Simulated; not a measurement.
# CH₄SSeSi: single points with varied inputs

How do the results and run time of CH₄SSeSi respond when the settings are drawn wide?

Computed with an electronic-structure code, Gaussian basis. Level: the settings change from run to run.

## (1) The relaxed structure

An earlier PBE0-D4 in a triple-zeta def2 set relaxation fixed the geometry.

SMILES `[SiH3]C(S)=[Se]`, 8 atoms, charge 0, spin multiplicity 1.

Atoms are counted from 1 here; the program's logs count them from 0.

Bond lengths: Si1–C2 1.883 Å, Si1–H5 1.481 Å, Si1–H6 1.491 Å, Si1–H7 1.481 Å, C2–S3 1.711 Å, C2–Se4 1.778 Å, S3–H8 1.348 Å. Angles: C2–Si1–H5 108.7°, C2–Si1–H6 109.7°, C2–Si1–H7 108.6°, H5–Si1–H6 109.6°, H5–Si1–H7 110.9°, H6–Si1–H7 109.4°, Si1–C2–S3 121.7°, Si1–C2–Se4 116.9°, S3–C2–Se4 121.4°, C2–S3–H8 98.5°.

Coordinates:

```
Si    0.2062    0.9630   -0.1213
C    -0.1790   -0.8540   -0.4327
S    -0.3611   -1.9680    0.8537
Se   -0.3367   -1.3621   -2.1288
H    -0.8649    1.7869   -0.7267
H     0.2644    1.2202    1.3467
H     1.5205    1.2768   -0.7281
H    -0.1572   -1.1196    1.8813
```

## (2) HSE06/6-31G

This run has charge -1, multiplicity 2, restricted open-shell orbitals, atoms shaken by 0.03 Å, a grid of angular degree 11, the search for lower states set to full.

The input, in.yaml:

```yaml
crystal:
  periodic: [false, false, false]
  atoms:
    - {symbol: Si, position_ang: [0.229221, 0.875987, -0.147511]}
    - {symbol: C, position_ang: [-0.205229, -0.828677, -0.486431]}
    - {symbol: S, position_ang: [-0.390448, -1.965161, 0.857906]}
    - {symbol: Se, position_ang: [-0.311504, -1.358930, -2.127721]}
    - {symbol: H, position_ang: [-0.847247, 1.724637, -0.764593]}
    - {symbol: H, position_ang: [0.243634, 1.195986, 1.336029]}
    - {symbol: H, position_ang: [1.501953, 1.267438, -0.776099]}
    - {symbol: H, position_ang: [-0.178700, -1.119299, 1.925228]}
basis:
  gaussian: {orbitals: 6-31G, final_grid: {core_spheres: 5, valence_spheres: 4, degree: 11}}
total_charge: -1
magnetization: {spin_polarized: false, initial_magnetization: 1}
hamiltonian: {xc: {name: HSE06}}
scf: {lower_state_search: full}
```

On the command line:

```
> dft run in.yaml --threads 4 --pin off --events-out ev --progress --plain --max-ram 10444MiB
```

Log:

```text
Functional definition: HSE06
  name "HSE06"
  cite "Heyd, Scuseria & Ernzerhof, J. Chem. Phys. 118, 8207 (2003) doi:10.1063/1.1564060"
  cite "Krukau, Vydrov, Izmaylov & Scuseria, J. Chem. Phys. 125, 224106 (2006) doi:10.1063/1.2404663"
  cite "Heyd & Scuseria, J. Chem. Phys. 120, 7274 (2004) doi:10.1063/1.1668634"
  cite "Ernzerhof & Perdew, J. Chem. Phys. 109, 3313 (1998) doi:10.1063/1.476928"
  cite "Perdew, Burke & Ernzerhof, Phys. Rev. Lett. 77, 3865 (1996) doi:10.1103/PhysRevLett.77.3865"
  parent pbe
  parameter a = 0.25
  parameter omega = 0.11/bohr
  # The whole range is PBE's own exchange, as in plane waves. The composition of these papers is wPBEh.
  exchange = pbe_x - a*pbe_x_sr(omega) + a*exact_x_sr(omega)
  correlation = pbe_c
785 factors; integrals over basis functions are off by at most 4.2e-4 eV
101 factors; integrals over basis functions are off by at most 3.5e-7 eV
mean field evaluation 1: about -85133.9247 eV, gradient 1.6e1 eV
mean field evaluation 2: about -85133.9909 eV, gradient 1.6e1 eV
mean field evaluation 4: about -85134.8756 eV, gradient 4.2e0 eV
mean field evaluation 8: about -85134.9197 eV, gradient 8.2e-1 eV
mean field evaluation 16: about -85134.9216 eV, gradient 8.1e-4 eV
mean field evaluation 32: about -85106.4164 eV, gradient 8.3e1 eV
mean field evaluation 64: about -85134.9216 eV, gradient 5.4e-4 eV
mean field evaluation 96: about -85134.8430 eV, gradient 1.6e0 eV
mean field evaluation 128: about -85134.9216 eV, gradient 2.8e-4 eV
mean field -85134.92160778 eV, -3128.6506625634 hartree, gradient 6.1e-5 eV, S^2 0.750000; 5 other end points of the search recorded, 0 dependent functions left out
reference -85134.92162277 eV, -3128.6506631144 hartree; 38, 37 occupied and 34, 35 virtual orbitals, 785 factors
Total energy: -85134.92162277 eV, -3128.6506631144 hartree
```

Wall time 2.4 s (4 threads of AMD EPYC 7B13, shared host); peak memory 0.26 GiB.

## (3) wB97X-V/aug-pcseg-2

This run has multiplicity 3, restricted open-shell orbitals, atoms shaken by 0.15 Å.

The input, in.yaml:

```yaml
crystal:
  periodic: [false, false, false]
  atoms:
    - {symbol: Si, position_ang: [0.405623, 0.904514, -0.140842]}
    - {symbol: C, position_ang: [-0.040114, -1.115593, -0.473826]}
    - {symbol: S, position_ang: [-0.357809, -2.053067, 1.046347]}
    - {symbol: Se, position_ang: [-0.434592, -1.578756, -2.041606]}
    - {symbol: H, position_ang: [-0.734447, 1.661893, -0.949442]}
    - {symbol: H, position_ang: [0.061851, 1.416652, 1.306525]}
    - {symbol: H, position_ang: [1.591468, 1.014432, -0.622940]}
    - {symbol: H, position_ang: [0.120847, -1.178752, 2.075076]}
basis:
  gaussian: {orbitals: aug-pcseg-2}
magnetization: {spin_polarized: false, initial_magnetization: 2}
hamiltonian: {xc: {name: wB97X-V}}
output: {forces: true}
```

The command is unchanged.

Log:

```text
Functional definition: wB97X-V
  name "wB97X-V"
  cite "Mardirossian & Head-Gordon, Phys. Chem. Chem. Phys. 16, 9904 (2014) doi:10.1039/C3CP54374A"
  cite "Becke, J. Chem. Phys. 107, 8554 (1997) doi:10.1063/1.475007"
  cite "Vydrov & Van Voorhis, J. Chem. Phys. 133, 244103 (2010) doi:10.1063/1.3521275"
  parameter omega = 0.3/bohr
  parameter cx = 0.167
  parameter cx1 = 0.603
  parameter cx2 = 1.194
  parameter css0 = 0.556
  parameter css1 = -0.257
  parameter cos0 = 1.219
  parameter cos1 = -1.850
  parameter b = 6.0
  parameter c = 0.01
  exchange = spin_sum(e_x_unif_sr(omega)*poly(b97_u_x, 1 - cx, cx1, cx2)) + cx*exact_x_sr(omega) + exact_x_lr(omega)
  correlation = spin_sum(e_c_pw_same_spin*poly(b97_u_same, css0, css1))
      + integral(e_c_pw_opposite_spin*poly(b97_u_opposite, cos0, cos1)) + vv10(b, c)
1572 factors; their error is unknown
551 factors; integrals over basis functions are off by at most 4.1e-5 eV
mean field evaluation 1: about -85151.7916 eV, gradient 2.5e1 eV
mean field evaluation 2: about -85151.2783 eV, gradient 2.8e1 eV
mean field evaluation 4: about -85153.6718 eV, gradient 1.3e0 eV
mean field evaluation 8: about -85153.6908 eV, gradient 8.3e-2 eV
mean field evaluation 16: about -85153.9895 eV, gradient 1.5e-3 eV
mean field evaluation 32: about -85153.8993 eV, gradient 1.6e0 eV
mean field -85153.98950064 eV, -3129.3513947015 hartree, gradient 4.0e-5 eV, S^2 2.000000; 2 other end points of the search recorded, 0 dependent functions left out
the calculation of the forces begins
reference -85153.98949917 eV, -3129.3513946473 hartree; 38, 36 occupied and 259, 261 virtual orbitals, 1572 factors
Total energy: -85153.98949917 eV, -3129.3513946473 hartree
Atom 0 at     0.405623     0.904514    -0.140842 Å, force    -7.801028    -1.690758     1.460586 eV/Å
Atom 1 at    -0.040114    -1.115593    -0.473826 Å, force     1.588290     3.380984     6.332668 eV/Å
Atom 2 at    -0.357809    -2.053067     1.046347 Å, force     0.545889     1.090370     0.422549 eV/Å
Atom 3 at    -0.434592    -1.578756    -2.041606 Å, force    -1.087211    -1.308895    -4.122665 eV/Å
Atom 4 at    -0.734447     1.661893    -0.949442 Å, force     1.377147    -0.584063     0.491240 eV/Å
Atom 5 at     0.061851     1.416652     1.306525 Å, force     0.779087    -0.815023    -1.079170 eV/Å
Atom 6 at     1.591468     1.014432    -0.622940 Å, force     5.148911     0.887931    -1.789324 eV/Å
Atom 7 at     0.120847    -1.178752     2.075076 Å, force    -0.551086    -0.960546    -1.715884 eV/Å
Dipole moment:     0.219065     0.368588     0.160431 e Å
```

It took 55 s on 4 threads of AMD EPYC 7B13, shared host; peak memory 2.5 GiB.

Largest force 8.115 eV/Å, dipole 2.20 D.

## (4) PBE-QIDH/x2c-TZVPPall

Options: charge +1, multiplicity 2, high accuracy.

The input, in.yaml:

```yaml
crystal:
  periodic: [false, false, false]
  atoms:
    - {symbol: Si, position_ang: [0.206216, 0.962981, -0.121275]}
    - {symbol: C, position_ang: [-0.179020, -0.854004, -0.432710]}
    - {symbol: S, position_ang: [-0.361122, -1.968048, 0.853718]}
    - {symbol: Se, position_ang: [-0.336704, -1.362087, -2.128775]}
    - {symbol: H, position_ang: [-0.864856, 1.786868, -0.726738]}
    - {symbol: H, position_ang: [0.264426, 1.220169, 1.346716]}
    - {symbol: H, position_ang: [1.520499, 1.276847, -0.728075]}
    - {symbol: H, position_ang: [-0.157238, -1.119627, 1.881339]}
basis:
  gaussian: {orbitals: x2c-TZVPPall}
total_charge: 1
magnetization: {spin_polarized: true, initial_magnetization: 1}
hamiltonian: {xc: {name: PBE-QIDH}}
accuracy: high
```

Launched as before.

Log:

```text
Functional definition: PBE-QIDH
  name "PBE-QIDH"
  cite "Brémond, Sancho-García, Pérez-Jiménez & Adamo, J. Chem. Phys. 141, 031101 (2014) doi:10.1063/1.4890314"
  cite "Perdew, Burke & Ernzerhof, Phys. Rev. Lett. 77, 3865 (1996) doi:10.1103/PhysRevLett.77.3865"
  parameter a = 3^(-1/3)
  parameter c = 1/3
  exchange = (1 - a)*pbe_x + a*exact_x
  correlation = (1 - c)*pbe_c + c*(mp2_os + mp2_ss)
3680 factors; integrals over basis functions are off by at most 9.1e-9 eV
mean field evaluation 1: about -85931.9723 eV, gradient 2.6e1 eV
mean field evaluation 2: about -85931.9795 eV, gradient 2.6e1 eV
mean field evaluation 4: about -85935.8216 eV, gradient 3.0e0 eV
mean field evaluation 8: about -85935.9350 eV, gradient 3.0e-1 eV
mean field evaluation 16: about -85935.9401 eV, gradient 9.9e-3 eV
mean field evaluation 32: about -85935.9401 eV, gradient 7.4e-6 eV
mean field -85935.94005752 eV, -3158.0875476416 hartree, gradient 9.1e-8 eV, S^2 0.781408; 2 other end points of the search recorded, 0 dependent functions left out
20 core orbitals not correlated: weight in the atoms' cores, before any rotation towards them, 1.000 or more for the frozen orbitals, at most 0.000 for the correlated occupied ones
reference -85935.94005865 eV, -3158.0875476829 hartree; 17, 16 occupied and 182, 183 virtual orbitals, 3680 factors
second order -21.71826306 eV of doubles, -0.00000000 eV of singles
Total energy: -85943.17947966 eV, -3158.3535914983 hartree
Relativity: scalar
```

It took 26 s on 4 threads of AMD EPYC 7B13, shared host; peak memory 1.7 GiB.

⟨S²⟩ 0.781.

## (5) wB97X-V/6-31G*

Changes to in.yaml since step 4:

```diff
@@ -12,6 +12,4 @@
 basis:
-  gaussian: {orbitals: x2c-TZVPPall}
-total_charge: 1
-magnetization: {spin_polarized: true, initial_magnetization: 1}
-hamiltonian: {xc: {name: PBE-QIDH}}
-accuracy: high
+  gaussian: {orbitals: "6-31G*"}
+hamiltonian: {xc: {name: wB97X-V}}
+output: {forces: true}
```

The command is unchanged.

Log:

```text
Functional definition: wB97X-V
  name "wB97X-V"
  cite "Mardirossian & Head-Gordon, Phys. Chem. Chem. Phys. 16, 9904 (2014) doi:10.1039/C3CP54374A"
  cite "Becke, J. Chem. Phys. 107, 8554 (1997) doi:10.1063/1.475007"
  cite "Vydrov & Van Voorhis, J. Chem. Phys. 133, 244103 (2010) doi:10.1063/1.3521275"
  parameter omega = 0.3/bohr
  parameter cx = 0.167
  parameter cx1 = 0.603
  parameter cx2 = 1.194
  parameter css0 = 0.556
  parameter css1 = -0.257
  parameter cos0 = 1.219
  parameter cos1 = -1.850
  parameter b = 6.0
  parameter c = 0.01
  exchange = spin_sum(e_x_unif_sr(omega)*poly(b97_u_x, 1 - cx, cx1, cx2)) + cx*exact_x_sr(omega) + exact_x_lr(omega)
  correlation = spin_sum(e_c_pw_same_spin*poly(b97_u_same, css0, css1))
      + integral(e_c_pw_opposite_spin*poly(b97_u_opposite, cos0, cos1)) + vv10(b, c)
934 factors; integrals over basis functions are off by at most 1.0e-3 eV
239 factors; integrals over basis functions are off by at most 8.6e-6 eV
mean field evaluation 1: about -85144.5590 eV, gradient 1.5e1 eV
mean field evaluation 2: about -85145.1214 eV, gradient 1.2e1 eV
mean field evaluation 4: about -85145.5135 eV, gradient 1.2e0 eV
mean field evaluation 8: about -85145.5950 eV, gradient 7.6e-2 eV
mean field evaluation 16: about -85145.5951 eV, gradient 4.0e-5 eV
mean field -85145.59508817 eV, -3129.0429057332 hartree, gradient 4.0e-5 eV, S^2 0.000000; 0 other end points of the search recorded, 0 dependent functions left out
the calculation of the forces begins
reference -85145.59508646 eV, -3129.0429056701 hartree; 37, 37 occupied and 59, 59 virtual orbitals, 934 factors
Total energy: -85145.59508646 eV, -3129.0429056701 hartree
Atom 0 at     0.206216     0.962981    -0.121275 Å, force     0.077887     0.369372    -0.008529 eV/Å
Atom 1 at    -0.179020    -0.854004    -0.432710 Å, force    -0.009841     0.044130    -0.494827 eV/Å
Atom 2 at    -0.361122    -1.968048     0.853718 Å, force    -0.054748    -0.348798     0.437429 eV/Å
Atom 3 at    -0.336704    -1.362087    -2.128775 Å, force     0.002299    -0.001804     0.094049 eV/Å
Atom 4 at    -0.864856     1.786868    -0.726738 Å, force    -0.010539     0.011911     0.001611 eV/Å
Atom 5 at     0.264426     1.220169     1.346716 Å, force    -0.004343    -0.020666     0.009326 eV/Å
Atom 6 at     1.520499     1.276847    -0.728075 Å, force     0.014606     0.007221     0.000669 eV/Å
Atom 7 at    -0.157238    -1.119627     1.881339 Å, force    -0.015321    -0.061365    -0.039728 eV/Å
Dipole moment:     0.078664     0.302220     0.548445 e Å
```

It took 3.5 s on 4 threads of AMD EPYC 7B13, shared host; peak memory 0.31 GiB.

Largest force 0.562 eV/Å, dipole 3.03 D.

## (6) r2SCAN/x2c-TZVPPall

Options: charge -1, multiplicity 2.

Changes to in.yaml since step 5:

```diff
@@ -12,4 +12,6 @@
 basis:
-  gaussian: {orbitals: "6-31G*"}
-hamiltonian: {xc: {name: wB97X-V}}
+  gaussian: {orbitals: x2c-TZVPPall}
+total_charge: -1
+magnetization: {spin_polarized: true, initial_magnetization: 1}
+hamiltonian: {xc: {name: r2SCAN}}
 output: {forces: true}
```

The command is unchanged.

Log:

```text
Functional definition: r2SCAN
  name "r2SCAN"
  cite "Furness, Kaplan, Ning, Perdew & Sun, J. Phys. Chem. Lett. 11, 8208 (2020) doi:10.1021/acs.jpclett.0c02405"
  cite "Furness, Kaplan, Ning, Perdew & Sun, J. Phys. Chem. Lett. 11, 9248 (2020) doi:10.1021/acs.jpclett.0c03077"
  parent r2scan
  parameter k0 = 0.174
  parameter k1 = 0.065
  parameter a1 = 4.9479
  exchange = r2scan_x(k0 = k0, k1 = k1, a1 = a1)
  correlation = r2scan_c
1389 factors; their error is unknown
mean field evaluation 1: about -85978.9039 eV, gradient 2.1e1 eV
mean field evaluation 2: about -85967.3788 eV, gradient 4.6e1 eV
mean field evaluation 4: about -85981.0697 eV, gradient 2.7e0 eV
mean field evaluation 8: about -85981.1117 eV, gradient 1.6e-1 eV
mean field evaluation 16: about -85981.0715 eV, gradient 6.1e-4 eV
mean field -85981.07146099 eV, -3159.7460961280 hartree, gradient 3.2e-5 eV, S^2 0.756681; 0 other end points of the search recorded, 0 dependent functions left out
the calculation of the forces begins
reference -85981.07147399 eV, -3159.7460966058 hartree; 38, 37 occupied and 181, 182 virtual orbitals, 1389 factors
Total energy: -85981.07147399 eV, -3159.7460966058 hartree
Relativity: scalar
Atom 0 at     0.206216     0.962981    -0.121275 Å, force    -0.455280    -2.176235    -0.413158 eV/Å
Atom 1 at    -0.179020    -0.854004    -0.432710 Å, force     0.573327     2.735275     1.318545 eV/Å
Atom 2 at    -0.361122    -1.968048     0.853718 Å, force    -0.157077    -0.958466     0.969519 eV/Å
Atom 3 at    -0.336704    -1.362087    -2.128775 Å, force    -0.208423    -0.721173    -2.119684 eV/Å
Atom 4 at    -0.864856     1.786868    -0.726738 Å, force     0.021243     0.440776    -0.030267 eV/Å
Atom 5 at     0.264426     1.220169     1.346716 Å, force     0.071752     0.316711     0.190833 eV/Å
Atom 6 at     1.520499     1.276847    -0.728075 Å, force     0.166713     0.429822    -0.031156 eV/Å
Atom 7 at    -0.157238    -1.119627     1.881339 Å, force    -0.012256    -0.066710     0.115368 eV/Å
Dipole moment:     0.051387     0.201193     0.379717 e Å
```

It took 6.5 s on 4 threads of AMD EPYC 7B13, shared host; peak memory 0.44 GiB.

Largest force 3.090 eV/Å, ⟨S²⟩ 0.757.

## (7) wB97M-V/6-31G*

Options: high accuracy.

Changes to in.yaml since step 6:

```diff
@@ -12,6 +12,4 @@
 basis:
-  gaussian: {orbitals: x2c-TZVPPall}
-total_charge: -1
-magnetization: {spin_polarized: true, initial_magnetization: 1}
-hamiltonian: {xc: {name: r2SCAN}}
-output: {forces: true}
+  gaussian: {orbitals: "6-31G*"}
+hamiltonian: {xc: {name: wB97M-V}}
+accuracy: high
```

Same command.

Log:

```text
Functional definition: wB97M-V
  name "wB97M-V"
  cite "Mardirossian & Head-Gordon, J. Chem. Phys. 144, 214110 (2016) doi:10.1063/1.4952647"
  cite "Becke, J. Chem. Phys. 107, 8554 (1997) doi:10.1063/1.475007"
  cite "Vydrov & Van Voorhis, J. Chem. Phys. 133, 244103 (2010) doi:10.1063/1.3521275"
  # Of w^i u^j: cxij and so on, Table III.
  parameter omega = 0.3/bohr
  parameter cx = 0.15
  parameter cx01 = 1.007
  parameter cx10 = 0.259
  parameter css00 = 0.443
  parameter css04 = -1.437
  parameter css10 = -4.535
  parameter css20 = -3.390
  parameter css43 = 4.278
  parameter cos00 = 1.000
  parameter cos10 = 1.358
  parameter cos20 = 2.924
  parameter cos21 = -8.812
  parameter cos60 = -1.390
  parameter cos61 = 9.142
  parameter b = 6.0
  parameter c = 0.01
  gx(w, u) = 1 - cx + cx01*u + cx10*w
  gss(w, u) = css00 + css04*u^4 + css10*w + css20*w^2 + css43*w^4*u^3
  gos(w, u) = cos00 + cos10*w + (cos20 + cos21*u)*w^2 + (cos60 + cos61*u)*w^6
  exchange = spin_sum(e_x_unif_sr(omega)*gx(b97_w, b97_u_x)) + cx*exact_x_sr(omega) + exact_x_lr(omega)
  correlation = spin_sum(e_c_pw_mod_same_spin*gss(b97_w, b97_u_same))
      + integral(e_c_pw_mod_opposite_spin*gos(b97_w_opposite, b97_u_opposite)) + vv10(b, c)
1968 factors; integrals over basis functions are off by at most 4.9e-9 eV
390 factors; integrals over basis functions are off by at most 2.4e-9 eV
mean field evaluation 1: about -85148.3953 eV, gradient 1.4e1 eV
mean field evaluation 2: about -85148.9134 eV, gradient 1.1e1 eV
mean field evaluation 4: about -85149.2592 eV, gradient 1.3e0 eV
mean field evaluation 8: about -85149.3681 eV, gradient 6.9e-2 eV
mean field evaluation 16: about -85149.3681 eV, gradient 1.4e-4 eV
mean field -85149.36813863 eV, -3129.1815627798 hartree, gradient 8.4e-8 eV, S^2 0.000000; 0 other end points of the search recorded, 0 dependent functions left out
reference -85149.36814293 eV, -3129.1815629382 hartree; 37, 37 occupied and 59, 59 virtual orbitals, 1968 factors
Total energy: -85149.36814293 eV, -3129.1815629382 hartree
```

Run time: 18 s. Hardware: 4 threads of AMD EPYC 7B13, shared host; peak memory 0.72 GiB.

## (8) PBE/cc-pVTZ

This run has atoms shaken by 0.15 Å, D3(BJ) dispersion.

The input, in.yaml:

```yaml
crystal:
  periodic: [false, false, false]
  atoms:
    - {symbol: Si, position_ang: [0.139607, 0.846630, -0.357160]}
    - {symbol: C, position_ang: [-0.132289, -1.037093, -0.438903]}
    - {symbol: S, position_ang: [-0.412928, -1.678473, 0.782655]}
    - {symbol: Se, position_ang: [-0.154356, -1.450016, -2.135468]}
    - {symbol: H, position_ang: [-0.933583, 1.667876, -0.855252]}
    - {symbol: H, position_ang: [0.080223, 0.897352, 1.354577]}
    - {symbol: H, position_ang: [1.494446, 1.402886, -0.859196]}
    - {symbol: H, position_ang: [-0.184629, -1.243635, 1.830959]}
basis:
  gaussian: {orbitals: cc-pVTZ}
hamiltonian: {xc: {name: PBE}, dispersion: d3bj}
output: {forces: true}
```

Launched as before.

Log:

```text
Functional definition: PBE
  name "PBE"
  cite "Perdew, Burke & Ernzerhof, Phys. Rev. Lett. 77, 3865 (1996) doi:10.1103/PhysRevLett.77.3865"
  parent pbe
  parameter kappa = 0.804
  parameter beta = 0.06672455060314922
  exchange = pbe_x(kappa = kappa, mu = beta*pi^2/3)
  correlation = pbe_c(beta = beta)
1327 factors; their error is unknown
mean field evaluation 1: about -85133.5070 eV, gradient 6.4e1 eV
mean field evaluation 2: about -85098.6320 eV, gradient 1.2e2 eV
mean field evaluation 4: about -85141.8815 eV, gradient 1.2e1 eV
mean field evaluation 8: about -85142.3981 eV, gradient 2.6e-1 eV
mean field evaluation 16: about -85142.3482 eV, gradient 2.7e-4 eV
mean field -85142.34817528 eV, -3128.9235838850 hartree, gradient 3.5e-5 eV, S^2 0.000000; 0 other end points of the search recorded, 0 dependent functions left out
the calculation of the forces begins
reference -85142.34821261 eV, -3128.9235852570 hartree; 37, 37 occupied and 160, 160 virtual orbitals, 1327 factors
Total energy: -85142.60258909 eV, -3128.9329334201 hartree
Atom 0 at     0.139607     0.846630    -0.357160 Å, force     1.614698     0.111046     2.437756 eV/Å
Atom 1 at    -0.132289    -1.037093    -0.438903 Å, force     3.820659    10.428038   -11.286901 eV/Å
Atom 2 at    -0.412928    -1.678473     0.782655 Å, force    -6.099238   -14.913569     6.396246 eV/Å
Atom 3 at    -0.154356    -1.450016    -2.135468 Å, force    -0.162248    -1.008755    -2.475848 eV/Å
Atom 4 at    -0.933583     1.667876    -0.855252 Å, force    -0.830065     0.364285    -0.451064 eV/Å
Atom 5 at     0.080223     0.897352     1.354577 Å, force     0.203552     0.497020    -1.828442 eV/Å
Atom 6 at     1.494446     1.402886    -0.859196 Å, force    -0.709786    -0.490922     0.212064 eV/Å
Atom 7 at    -0.184629    -1.243635     1.830959 Å, force     2.162428     5.012858     6.996189 eV/Å
Dipole moment:     0.014579     0.146963     0.471665 e Å
```

Run time: 1.8 s. Hardware: 4 threads of AMD EPYC 7B13, shared host; peak memory 0.29 GiB.

Largest force 17.336 eV/Å, dipole 2.37 D.

(Part 1 of 2 ends here.)
